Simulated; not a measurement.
# Bi2Te3: guest atoms put in, part 2 of 4

This session takes Bi2Te3 and sets out to relax the crystal and test it as a host for Ca.

DFT PBE+D3(BJ), scalar-relativistic, plane waves, PAW. The steps go on from the part before.

### Step 5. Quick check of gap, pressure and forces

input.yaml reads:

```yaml
crystal:
  lattice:
    - [2.1922008378, 1.2656677438, 10.8459804959]
    - [-2.1922008378, 1.2656677438, 10.8459804959]
    - [0.0, -2.5313354877, 10.8459804959]
  atoms:
    - { symbol: Bi, position: [0.3955705617, 0.3955705617, 0.3955705617] }
    - { symbol: Bi, position: [0.6044294383, 0.6044294383, 0.6044294383] }
    - { symbol: Te, position: [0.0, 0.0, 1.0] }
    - { symbol: Te, position: [0.2178470701, 0.2178470701, 0.2178470701] }
    - { symbol: Te, position: [0.78215293, 0.78215293, 0.78215293] }
    - { symbol: Ca, position: [0.5000000001, 0.5000000001, 0.5000000001] }
basis:
  ecutwfc: 420
kpoints:
  mp_grid: { grid: [6, 6, 6] }
hamiltonian:
  xc: pbe
  dispersion: d3bj
scf:
  occupations: { method: gaussian, width: 0.1 }
output:
  forces: true
  stress: true
  eigenvalues: true
```

Command:

```console
$ dft run input.yaml --threads 2 --pin off --max-ram 5120MiB --backend cpu --events-out ev --progress --plain --runs-dir out
```

Output:

```text
Warning: RAYON_NUM_THREADS=2 ignored (pool sized by the plan → 2); use --threads N
basis.fft_grid_basis auto: the FFT boxes are laid along the combinations [[1, 0, -1], [0, 1, -1], [0, 0, 1]] of the cell's own vectors, 4.384, 4.384 and 11.137 Å long. The dense box has 30×30×75 points. Along the cell's own vectors, as sized, it would have 75×75×75, 6.25 times as many. Of the 12 symmetry operations that the crystal satisfies within crystal.symmetry.tolerance (time reversal apart; of a slab, those that keep its plane) the dense box along the cell's own vectors carries 12, and the one as laid loses 8 of those. basis.fft_grid_basis: typed keeps the cell's own vectors: state it where this run's energies or levels are differenced outside the engine with another run's, or held beside a run that keeps those vectors.
Engine: dft, x86_64-unknown-linux-gnu
Pseudopotentials: kind: paw
Pseudopotential: Bi, paw, valence charge 15, recommended cutoff 420 eV (normal), Bi.paw
Pseudopotential: Te, paw, valence charge 16, recommended cutoff 420 eV (normal), Te.paw
Pseudopotential: Ca, paw, valence charge 10, recommended cutoff 420 eV (normal), Ca.paw
Functional definition: PBE
  parameter kappa = 0.804
  parameter beta = 0.06672455060314922
  exchange = pbe_x(kappa = kappa, mu = beta*pi^2/3)
  correlation = pbe_c(beta = beta)
Crystal: 6 atoms, lattice volume = 180.559 Å³
Basis set: ecut = 420 eV, 3559 PW (Γ), FFT grids on a1−a3, a2−a3, a3, exchange–correlation on 60×60×150 points (8 copies of the dense FFT grid, shifted against one another)
Bands: 53, of which v1, the nominal top of the filled ones, is band 44 counted from 1 (43 counted from 0)
Symmetry: 12 space group operations
Space group: R-3m (ITA 166), of the structure as read, at distance tolerance 5.7e-5 Å
k-points: 32 of 216
Non-local potential: Bi, projectors of the file, l = 0: 2, l = 1: 2, l = 2: 2, l = 3: 2
Non-local potential: Te, projectors of the file, l = 0: 2, l = 1: 2, l = 2: 2, l = 3: 2
Non-local potential: Ca, projectors of the file, l = 0: 3, l = 1: 2, l = 2: 2
PAW form: soft (Blöchl's): semilocal exchange-correlation on the pseudo side does not see the compensation charge
PAW one-centre angular grid: Bi, 590 points (default); XC on 64 Gauss nodes
PAW one-centre angular grid: Te, 590 points (default); XC on 64 Gauss nodes
PAW one-centre angular grid: Ca, 110 points (default); XC on 64 Gauss nodes
Initial density: superposition of atomic densities (neutral atoms: chi_scale 0, normalization atom), corrected by the library's trained network
Initial wavefunctions: pseudopotential atomic-orbital guess
Functional: x = pbe(κ = 0.804, μ = 0.2195149727645171), c = pbe(β = 0.06672455060314922)
SCF iter   1: F=—  HF=-47554.563056 eV  |F-HF|=—  |Δ(HF+E_count)|=         —  Δρ=1.61e-3  dr2=1.34e-2  ethr=1.77e-3  ⟨swp⟩=11.0  Hψ=7736  notcnv=0
preconditioner: auto → Kerker (q_TF=auto, 2.420 Å⁻¹)  [metal: Δε(μ)=0.013 eV  Ē_g=8.226 eV  σ=0.100 eV  W_gap=0.08  n_scr=44 (ndim 8)  ℏωp=15.1 eV  f_vac=0.007  D(μ)=4.43/eV (n_scr^D=30)]
SCF iter   2: F=—  HF=-47554.563369 eV  |F-HF|=—  |Δ(HF+E_count)|=   3.13e-4  Δρ=1.10e-3  dr2=1.36e-2  ethr=1.52e-5  ⟨swp⟩=2.0  Hψ=2810  notcnv=0
SCF iter   3: F=—  HF=-47554.563081 eV  |F-HF|=—  |Δ(HF+E_count)|=   2.88e-4  Δρ=8.12e-4  dr2=8.70e-3  ethr=1.52e-5  ⟨swp⟩=1.0  Hψ=1636  notcnv=0
SCF iter   4: F=—  HF=-47554.562521 eV  |F-HF|=—  |Δ(HF+E_count)|=   5.60e-4  Δρ=2.97e-4  dr2=1.38e-3  ethr=9.89e-6  ⟨swp⟩=1.9  Hψ=1774  notcnv=0
SCF iter   5: F=—  HF=-47554.562468 eV  |F-HF|=—  |Δ(HF+E_count)|=   5.35e-5  Δρ=9.31e-5  dr2=3.48e-5  ethr=1.56e-6  ⟨swp⟩=2.0  Hψ=1975  notcnv=0
SCF iter   6: F=—  HF=-47554.562489 eV  |F-HF|=—  |Δ(HF+E_count)|=   2.12e-5  Δρ=2.99e-5  dr2=5.51e-6  ethr=3.95e-8  ⟨swp⟩=2.0  Hψ=2133  notcnv=0
SCF iter   7: F=—  HF=-47554.562490 eV  |F-HF|=—  |Δ(HF+E_count)|=   4.46e-7  Δρ=1.17e-5  dr2=5.55e-7  ethr=6.26e-9  ⟨swp⟩=2.8  Hψ=2859  notcnv=0
SCF iter   8: F=—  HF=-47554.562490 eV  |F-HF|=—  |Δ(HF+E_count)|=   1.72e-7  Δρ=4.75e-6  dr2=1.05e-7  ethr=6.31e-10  ⟨swp⟩=2.6  Hψ=2953  notcnv=0
SCF iter   9: F=-47554.562490 eV  HF=-47554.562490 eV  |F-HF|=2.30e-8  |Δ(HF+E_count)|=   2.43e-8  Δρ=1.89e-6  dr2=3.51e-8  ethr=1.14e-10  ⟨swp⟩=11.2  Hψ=7093  notcnv=0
SCF 1 converged in 9 iterations: F = -47554.562490 eV  dr2 = 3.51e-8
SCF converged after 9 iterations
Free energy (F): -47554.562490 eV
Harris-Foulkes:  -47554.562490 eV  (|F-HF|=2.30e-8)
Internal energy: -47554.540402 eV  (E = F + TS)
E sigma→0 (E₀):  -47554.551446 eV
Entropy (-TS):   -0.022088 eV (-3.681 meV/atom)
Fermi energy:    11.040083 eV
--- Per-component energies (eV) ---
  E_band       = -1026.363481
  E_kinetic    = 1433.453592
  E_local      = -7244.559317  (includes V_loc(G=0)·N_el)
  E_nonlocal   = 255.266519
  E_hartree    = 3542.498576
  E_xc         = -818.395121
  E_vxc        = -779.548634  (∫ρ·V_xc dr)
  E_paw        = -36171.137806  (= ΣΔE_a)
  E_vpaw       = -1775.969908  (= ΣTr[D̂ρ^β])
  E_aug_tail   = -0.001449  (compensation charges beyond the density's cutoff)
  E_ewald      = -8548.849285
  E_disp       = -2.816113  (pairwise vdW)
  E_smearing   = -0.022088  (= −TS)
  E_closure    = -0.000000  (closes the sum)
  Σ components = -47554.562490   (vs F -47554.562490, Δ=0.00e0)
--- Forces (eV/Å), atoms counted from 1 ---
  atom   1  Bi     0.00000000     0.00000000    -1.12675601
  atom   2  Bi     0.00000000    -0.00000000     1.12675601
  atom   3  Te    -0.00000000     0.00000000     0.00000000
  atom   4  Te    -0.00000000     0.00000000    -0.09945530
  atom   5  Te     0.00000000    -0.00000000     0.09945530
  atom   6  Ca     0.00000000     0.00000000    -0.00000000
  max |Σ_I F_I| component: 2.22e-16 eV/Å
--- Stress (GPa, compression-positive) ---
        4.927887       0.000000      -0.000000
        0.000000       4.927887      -0.000000
        0.000000      -0.000000       5.020559
  P = ⅓ Tr σ = 4.9588 GPa (49.588 kbar)
--- Band table (eV; the first three rows and the last of 32) ---
  k-point 0: bands = ["-30.2830", "-26.4513", "-26.4513", "-26.4508", "-26.4508", "-26.4437", "-26.4437", "-26.4425", "-26.4425", "-26.4308", "-26.4306", "-26.3538", "-26.3432", "-26.3432", "-26.3057", "-26.3057", "-12.6610", "-12.6610", "-12.6595", "-12.6595", "-12.6265", "-12.6245", "-12.6245", "-12.6236", "-12.6236", "-12.6221", "-11.4193", "-11.3460", "-11.3460", "-3.0634", "-2.4608", "-1.2009", "0.9884", "1.8265", "7.3152", "7.8637", "7.8637", "8.0027", "8.3654", "8.3654", "9.1547", "9.1547", "9.5393", "10.1595", "10.6822", "10.6822", "11.8991", "12.1745", "12.1745", "13.4152", "13.4509", "13.4509", "14.5493"]
  k-point 1: bands = ["-30.2825", "-26.4510", "-26.4509", "-26.4508", "-26.4505", "-26.4437", "-26.4437", "-26.4425", "-26.4424", "-26.4306", "-26.4304", "-26.3537", "-26.3433", "-26.3433", "-26.3056", "-26.3054", "-12.6625", "-12.6608", "-12.6575", "-12.6561", "-12.6274", "-12.6257", "-12.6253", "-12.6244", "-12.6236", "-12.6200", "-11.4142", "-11.3624", "-11.3492", "-2.8185", "-2.2610", "-1.0362", "0.8271", "1.5901", "6.6212", "6.7892", "7.4245", "7.5183", "8.0999", "8.4321", "8.6649", "8.8553", "9.1493", "10.8529", "11.2042", "11.4575", "11.9396", "11.9767", "12.6163", "13.4597", "13.8558", "13.8625", "14.6626"]
  k-point 2: bands = ["-30.2817", "-26.4509", "-26.4503", "-26.4501", "-26.4500", "-26.4437", "-26.4436", "-26.4428", "-26.4423", "-26.4302", "-26.4301", "-26.3534", "-26.3435", "-26.3433", "-26.3056", "-26.3048", "-12.6661", "-12.6641", "-12.6506", "-12.6495", "-12.6322", "-12.6296", "-12.6263", "-12.6237", "-12.6203", "-12.6158", "-11.4052", "-11.3934", "-11.3555", "-2.1295", "-1.7176", "-0.7130", "0.2754", "0.8817", "5.4638", "6.2699", "6.6143", "7.0349", "7.3249", "7.4949", "8.4052", "8.7313", "8.9015", "10.7554", "11.2738", "11.4140", "12.1529", "12.6943", "13.4300", "13.5981", "14.0990", "14.3925", "15.0297"]
  k-point 31: bands = ["-30.2830", "-26.4513", "-26.4513", "-26.4507", "-26.4507", "-26.4437", "-26.4437", "-26.4425", "-26.4425", "-26.4308", "-26.4306", "-26.3538", "-26.3433", "-26.3433", "-26.3057", "-26.3057", "-12.6609", "-12.6609", "-12.6595", "-12.6595", "-12.6278", "-12.6247", "-12.6247", "-12.6234", "-12.6234", "-12.6209", "-11.4193", "-11.3460", "-11.3460", "-2.9347", "-2.7000", "-0.9097", "0.5072", "2.2021", "6.8588", "7.8419", "7.8419", "8.4846", "8.4846", "8.5580", "8.9630", "8.9630", "9.1868", "10.6173", "11.1698", "11.1698", "11.4998", "11.5595", "11.5595", "13.6703", "13.6703", "14.0459", "14.5910"]
```

Run time: 2.5 s. Hardware: 2 threads of AMD EPYC 9R45 (Zen 5), shared host; peak memory 0.66 GiB.

From the probe: pressure 5.0 GPa, largest force 1.13 eV/Å, gap on this mesh none (metal). With stress or forces this large, a rough relaxation on a coarse mesh goes ahead of the careful one.

### Step 6. Rough relaxation on the coarse mesh

Edit input.yaml of step 5 so:

```diff
@@ -25 +25,6 @@
   eigenvalues: true
+relax:
+  adjacent_minimum: "off"
+  f_tol: 0.0325
+  max_steps: 70
+  cell: { stress_tol: 0.24 }
```

Command:

```console
$ dft run input.yaml --threads 2 --pin off --max-ram 5120MiB --backend cpu --events-out ev --progress --plain --runs-dir out
```

Output (excerpt; [...] marks lines left out):

```text
Warning: RAYON_NUM_THREADS=2 ignored (pool sized by the plan → 2); use --threads N
[...]
[... 5 set-up lines as earlier in the session ...]
[...]
Crystal: 6 atoms, lattice volume = 180.559 Å³
[...]
relax step   5: F+E_penalty+E_count = -47555.15071891 eV  Δ(F+E_penalty+E_count) = -2.171e-2 eV  max|allowed force component| = 3.657e-1 eV/Å  Δτ_max = 0.0645 Å  P = +0.519 GPa  Ω = 196.760 Å³  energy of the carried Pulay correction = -2.659e-3 eV  (6 SCF iters, dr2 threshold 6.00e-7 eV, accepted)
[...]
```

[end of part 2 of 4]
